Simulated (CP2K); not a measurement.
**LiH at PBE/SZV: moving one setting at a time**

Which settings matter? One reference run, then one change at a time; some changes are unwise on purpose.

Program: CP2K 2026.2. Level of theory: PBE/SZV, atoms fixed, no spin polarisation. These are calculated values, not measurements.

**Experimental background.**

Exciton reflection from bulk crystals cleaved in liquid helium places the 1s maximum at 4950 meV for LiH and 5043 meV for LiD at 2 K [3]. Adding the exciton binding energy, taken from the 1s and 2s peaks with a hydrogen-like series, gives interband gaps of 4992 meV and 5095 meV respectively [3]. The transition is assigned as direct, X₁–X₄ [1]. These gaps include zero-point motion. Because the gap widens on deuteration, a static-lattice gap should lie above both values, and above that of LiH by more than the isotope difference itself.

The binding energies are 42 meV in LiH and 52 meV in LiD [3]. An increase of 10 ± 1 meV from ⁷LiH to ⁷LiD is also reported from reflection and luminescence [1], but it may rest on the same spectra and should not be taken as an independent check.

For ⁶LiH at 78 K the gap is 4980 meV [3]. Both temperature and lithium mass differ from the 2 K measurement on LiH, so the 12 meV decrease is not a pure isotope effect.

Incoherent inelastic neutron scattering on polycrystalline powder at 20.1 K gives a hydrogen Einstein frequency of 109.2 ± 0.9 meV [2]. This is the square root of the second moment of the hydrogen-projected phonon density of states, not the energy of a single mode.

Phonon replicas in low-temperature exciton luminescence are spaced by about 140 meV, close to the LO phonon energy in mid-zone [1].

Less certain is the 103 meV isotope shift reported for the exciton line in both emission and reflection [1]. The 1s maxima above differ by only 93 meV; 103 meV is instead the difference between the derived gaps.

Sources

[1] "Direct observation of the e3ffect of isotope-induced disorder on the exciton binding energy in LiHxD1-x mixed crystals" (2008, arXiv:0807.2130)
[2] "Quantum hydrogen vibrational dynamics in LiH: new neutron measurements and variational Monte Carlo simulations" (2004, arXiv:cond-mat/0403322)
[3] "Isotope dependence of band-gap energy" (2008, arXiv:0807.2152)

This is context; the session makes no direct comparison.

## 1. The system as given

The structure is cubic, space group Fm-3m (No. 225). The conventional cell has a = 3.997 Å, b = 3.997 Å, c = 3.997 Å, α = 90.00°, β = 90.00°, γ = 90.00°. Around Li (site symmetry m-3m) lie 6 H at 2.00 Å. H (site symmetry m-3m) is surrounded by 6 Li at 2.00 Å.

Structure file:

```
CELL_PARAMETERS angstrom
2.82627 0.00000 0.00000
1.41313 2.44762 0.00000
1.41313 0.81587 2.30764
ATOMIC_POSITIONS crystal
Li 0.00000 0.00000 0.00000
H 0.50000 0.50000 0.50000
```

## 2. The reference run

A small atomic basis brings errors of its own in gap and pressure, and the grid adds noise to the pressure.

Contents of run.inp:

```
&GLOBAL
 PROJECT run
 RUN_TYPE ENERGY_FORCE
 PRINT_LEVEL LOW
&END GLOBAL
&FORCE_EVAL
 METHOD QS
 STRESS_TENSOR ANALYTICAL
 &DFT
  BASIS_SET_FILE_NAME BASIS_MOLOPT
  POTENTIAL_FILE_NAME GTH_POTENTIALS
  &QS
   EXTRAPOLATION USE_GUESS
  &END QS
  &MGRID
   CUTOFF 500
   REL_CUTOFF 50
  &END MGRID
  &XC
   &XC_FUNCTIONAL PBE
   &END XC_FUNCTIONAL
  &END XC
  &KPOINTS
   SCHEME MONKHORST-PACK 5 5 5
   SYMMETRY F
   FULL_GRID F
  &END KPOINTS
  &SCF
   ADDED_MOS 8
   EPS_SCF 1e-6
   MAX_SCF 80
   &DIAGONALIZATION
   &END DIAGONALIZATION
   &MIXING
    METHOD BROYDEN_MIXING
    ALPHA 0.3
   &END MIXING
   &SMEAR
    METHOD FERMI_DIRAC
    ELECTRONIC_TEMPERATURE [K] 232
   &END SMEAR
   &PRINT
    &ITERATION_INFO
    &END ITERATION_INFO
   &END PRINT
  &END SCF
  &PRINT
   &BAND_STRUCTURE
    FILE_NAME bands.bs
    ADDED_MOS 6
    &KPOINT_SET
     UNITS B_VECTOR
     SPECIAL_POINT 0.00000000 0.00000000 0.00000000
     NPOINTS 0
    &END KPOINT_SET
    &KPOINT_SET
     UNITS B_VECTOR
     SPECIAL_POINT 0.50000000 0.00000000 0.50000000
     NPOINTS 0
    &END KPOINT_SET
    &KPOINT_SET
     UNITS B_VECTOR
     SPECIAL_POINT 0.62500000 0.25000000 0.62500000
     NPOINTS 0
    &END KPOINT_SET
    &KPOINT_SET
     UNITS B_VECTOR
     SPECIAL_POINT 0.37500000 0.37500000 0.75000000
     NPOINTS 0
    &END KPOINT_SET
    &KPOINT_SET
     UNITS B_VECTOR
     SPECIAL_POINT 0.50000000 0.50000000 0.50000000
     NPOINTS 0
    &END KPOINT_SET
    &KPOINT_SET
     UNITS B_VECTOR
     SPECIAL_POINT 0.50000000 0.25000000 0.75000000
     NPOINTS 0
    &END KPOINT_SET
    &KPOINT_SET
     UNITS B_VECTOR
     SPECIAL_POINT 0.00000000 0.50000000 0.50000000
     NPOINTS 0
    &END KPOINT_SET
   &END BAND_STRUCTURE
  &END PRINT
 &END DFT
 &SUBSYS
  &CELL
   A 2.82626718 0.00000000 0.00000000
   B 1.41313359 2.44761918 0.00000000
   C 1.41313359 0.81587306 2.30763749
  &END CELL
  &COORD
   SCALED
   Li 0.00000000 -0.00000000 -0.00000000
   H 0.50000000 0.50000000 0.50000000
  &END COORD
  &KIND Li
   BASIS_SET SZV-MOLOPT-SR-GTH
   POTENTIAL GTH-PBE
  &END KIND
  &KIND H
   BASIS_SET SZV-MOLOPT-SR-GTH
   POTENTIAL GTH-PBE
  &END KIND
 &END SUBSYS
 &PRINT
  &STRESS_TENSOR
  &END STRESS_TENSOR
  &FORCES
  &END FORCES
 &END PRINT
&END FORCE_EVAL
```

The run is started by

```console
> cp2k.psmp -i run.inp
```

The program printed, shortened:

```text
[...]
 CP2K| version string:                                       CP2K version 2026.2
[...]
                             - Atoms:                                          2
[...]
                             - Spherical basis functions:                      3
[...]
 Number of electrons:                                                          4
[...]
     1 NoMix/Diag. 0.30E+00    0.5     2.04890020        -8.0536263157 -8.05E+00
[...]
     8 Broy./Diag. 0.30E+00    0.7     0.00000055        -7.9935401573 -3.84E-06
  *** SCF run converged in     8 steps ***
[...]
  Overlap energy of the core charge distribution:               0.00000000000000
  Self energy of the core charge distribution:                 -7.75760677378165
  Core Hamiltonian energy:                                      1.07847269168061
  Hartree energy:                                               0.95657552250537
  Exchange-correlation energy:                                 -2.27098159768306
  Electronic entropic energy:                                  -0.00000000000000
  Fermi energy:                                                 0.15512792673350
  Total energy:                                                -7.99354015727873
  Total energy (extrapolated to T->0):                         -7.99354015727873
[...]
 ENERGY| Total FORCE_EVAL ( QS ) energy [hartree]             -7.993540632548684
 FORCES| Atomic forces [hartree/bohr]
 FORCES|   Atom     x               y               z               |f|
 FORCES|      1  7.52626120E-16  1.09420853E-16  1.57839171E-16   7.76744619E-16
 FORCES|      2 -6.69081802E-16  1.47510971E-15  1.71150415E-16   1.62877610E-15
 FORCES| Sum     8.35443181E-17  1.58453056E-15  3.28989586E-16
 FORCES| Total atomic force                                       1.62047861E-15
 STRESS| Analytical stress tensor [bar]
 STRESS|                        x                   y                   z
 STRESS|      x       -5.32036994979E+03  -5.13390793082E-01  -3.63022105350E-01
 STRESS|      y       -5.13390793082E-01  -5.31977947744E+03  -2.09362316499E-01
 STRESS|      z       -3.63022105350E-01  -2.09362316499E-01  -5.31962926681E+03
 STRESS| 1/3 Trace                                            -5.31992623135E+03
 STRESS| Determinant                                          -1.50562501446E+11
[...]
```

Run time: 7.9 s. Hardware: 2 threads of Arm Neoverse V2, shared host; peak memory 0.18 GiB.

Gap 2.23 eV; pressure -0.5 GPa.

## 3. Change: XC_FUNCTIONAL = OLYP

Changes to run.inp since step 2:

```diff
@@ -19,3 +19,3 @@
   &XC
-   &XC_FUNCTIONAL PBE
+   &XC_FUNCTIONAL OLYP
    &END XC_FUNCTIONAL
```

The run is started by

```console
> cp2k.psmp -i run.inp
```

The program printed, shortened:

```text
[...]
 CP2K| version string:                                       CP2K version 2026.2
[...]
                             - Atoms:                                          2
[...]
                             - Spherical basis functions:                      3
[...]
 Number of electrons:                                                          4
[...]
     1 NoMix/Diag. 0.30E+00    0.5     2.02511244        -8.0712426746 -8.07E+00
[...]
     8 Broy./Diag. 0.30E+00    0.7     0.00000049        -8.0143155936 -7.79E-06
  *** SCF run converged in     8 steps ***
[...]
  Overlap energy of the core charge distribution:               0.00000000000000
  Self energy of the core charge distribution:                 -7.75760677378165
  Core Hamiltonian energy:                                      1.09367287519775
  Hartree energy:                                               0.94889543307092
  Exchange-correlation energy:                                 -2.29927712808583
  Electronic entropic energy:                                  -0.00000000000000
  Fermi energy:                                                 0.15588015375036
  Total energy:                                                -8.01431559359881
  Total energy (extrapolated to T->0):                         -8.01431559359881
[...]
 ENERGY| Total FORCE_EVAL ( QS ) energy [hartree]             -8.014316154422378
 FORCES| Atomic forces [hartree/bohr]
 FORCES|   Atom     x               y               z               |f|
 FORCES|      1  2.31335466E-17  6.53265509E-17  1.49927487E-16   1.65169520E-16
 FORCES|      2  2.48909178E-16  1.23911553E-15  3.76783711E-16   1.31883624E-15
 FORCES| Sum     2.72042724E-16  1.30444208E-15  5.26711198E-16
 FORCES| Total atomic force                                       1.43282974E-15
 STRESS| Analytical stress tensor [bar]
 STRESS|                        x                   y                   z
 STRESS|      x        5.48842742304E+03  -1.16322677725E+00  -8.22525518123E-01
 STRESS|      y       -1.16322677725E+00   5.48976833232E+03  -4.74630949762E-01
 STRESS|      z       -8.22525518123E-01  -4.74630949762E-01   5.49010608803E+03
 STRESS| 1/3 Trace                                             5.48943394780E+03
 STRESS| Determinant                                           1.65417954959E+11
[...]
```

Wall time 8 s (2 threads of Arm Neoverse V2, shared host); peak memory 0.18 GiB.

Totals of another method or basis aren't compared here.

## 4. Change: ALPHA = 0.05

Changes to run.inp since step 3:

```diff
@@ -19,3 +19,3 @@
   &XC
-   &XC_FUNCTIONAL OLYP
+   &XC_FUNCTIONAL PBE
    &END XC_FUNCTIONAL
@@ -35,3 +35,3 @@
     METHOD BROYDEN_MIXING
-    ALPHA 0.3
+    ALPHA 0.05
    &END MIXING
```

The run is started by

```console
> cp2k.psmp -i run.inp
```

The program printed, shortened:

```text
[...]
 CP2K| version string:                                       CP2K version 2026.2
[...]
                             - Atoms:                                          2
[...]
                             - Spherical basis functions:                      3
[...]
 Number of electrons:                                                          4
[...]
     1 NoMix/Diag. 0.50E-01    0.5     2.04890020        -8.0536263157 -8.05E+00
[...]
     9 Broy./Diag. 0.50E-01    0.7     0.00000038        -7.9935389370 -5.10E-06
  *** SCF run converged in     9 steps ***
[...]
  Overlap energy of the core charge distribution:               0.00000000000000
  Self energy of the core charge distribution:                 -7.75760677378165
  Core Hamiltonian energy:                                      1.07847310087664
  Hartree energy:                                               0.95657468054406
  Exchange-correlation energy:                                 -2.27097994464010
  Electronic entropic energy:                                  -0.00000000000000
  Fermi energy:                                                 0.15512821820587
  Total energy:                                                -7.99353893700106
  Total energy (extrapolated to T->0):                         -7.99353893700106
[...]
 ENERGY| Total FORCE_EVAL ( QS ) energy [hartree]             -7.993540632548211
 FORCES| Atomic forces [hartree/bohr]
 FORCES|   Atom     x               y               z               |f|
 FORCES|      1  3.40370137E-16 -2.08083029E-16 -7.53329630E-16   8.52441147E-16
 FORCES|      2  2.48278346E-16  1.50826225E-15  8.13503753E-16   1.73155580E-15
 FORCES| Sum     5.88648483E-16  1.30017922E-15  6.01741229E-17
 FORCES| Total atomic force                                       1.42849360E-15
 STRESS| Analytical stress tensor [bar]
 STRESS|                        x                   y                   z
 STRESS|      x       -5.32020488038E+03  -5.13384679015E-01  -3.63017779233E-01
 STRESS|      y       -5.13384679015E-01  -5.31961441525E+03  -2.09359816900E-01
 STRESS|      z       -3.63017779233E-01  -2.09359816900E-01  -5.31946420635E+03
 STRESS| 1/3 Trace                                            -5.31976116732E+03
 STRESS| Determinant                                          -1.50548487145E+11
[...]
```

Wall time 8.9 s (2 threads of Arm Neoverse V2, shared host); peak memory 0.18 GiB.

Against the reference run the gap moves by 0.00 eV and the energy by 0.0 meV/atom.

(Continued in part 2 of 2.)
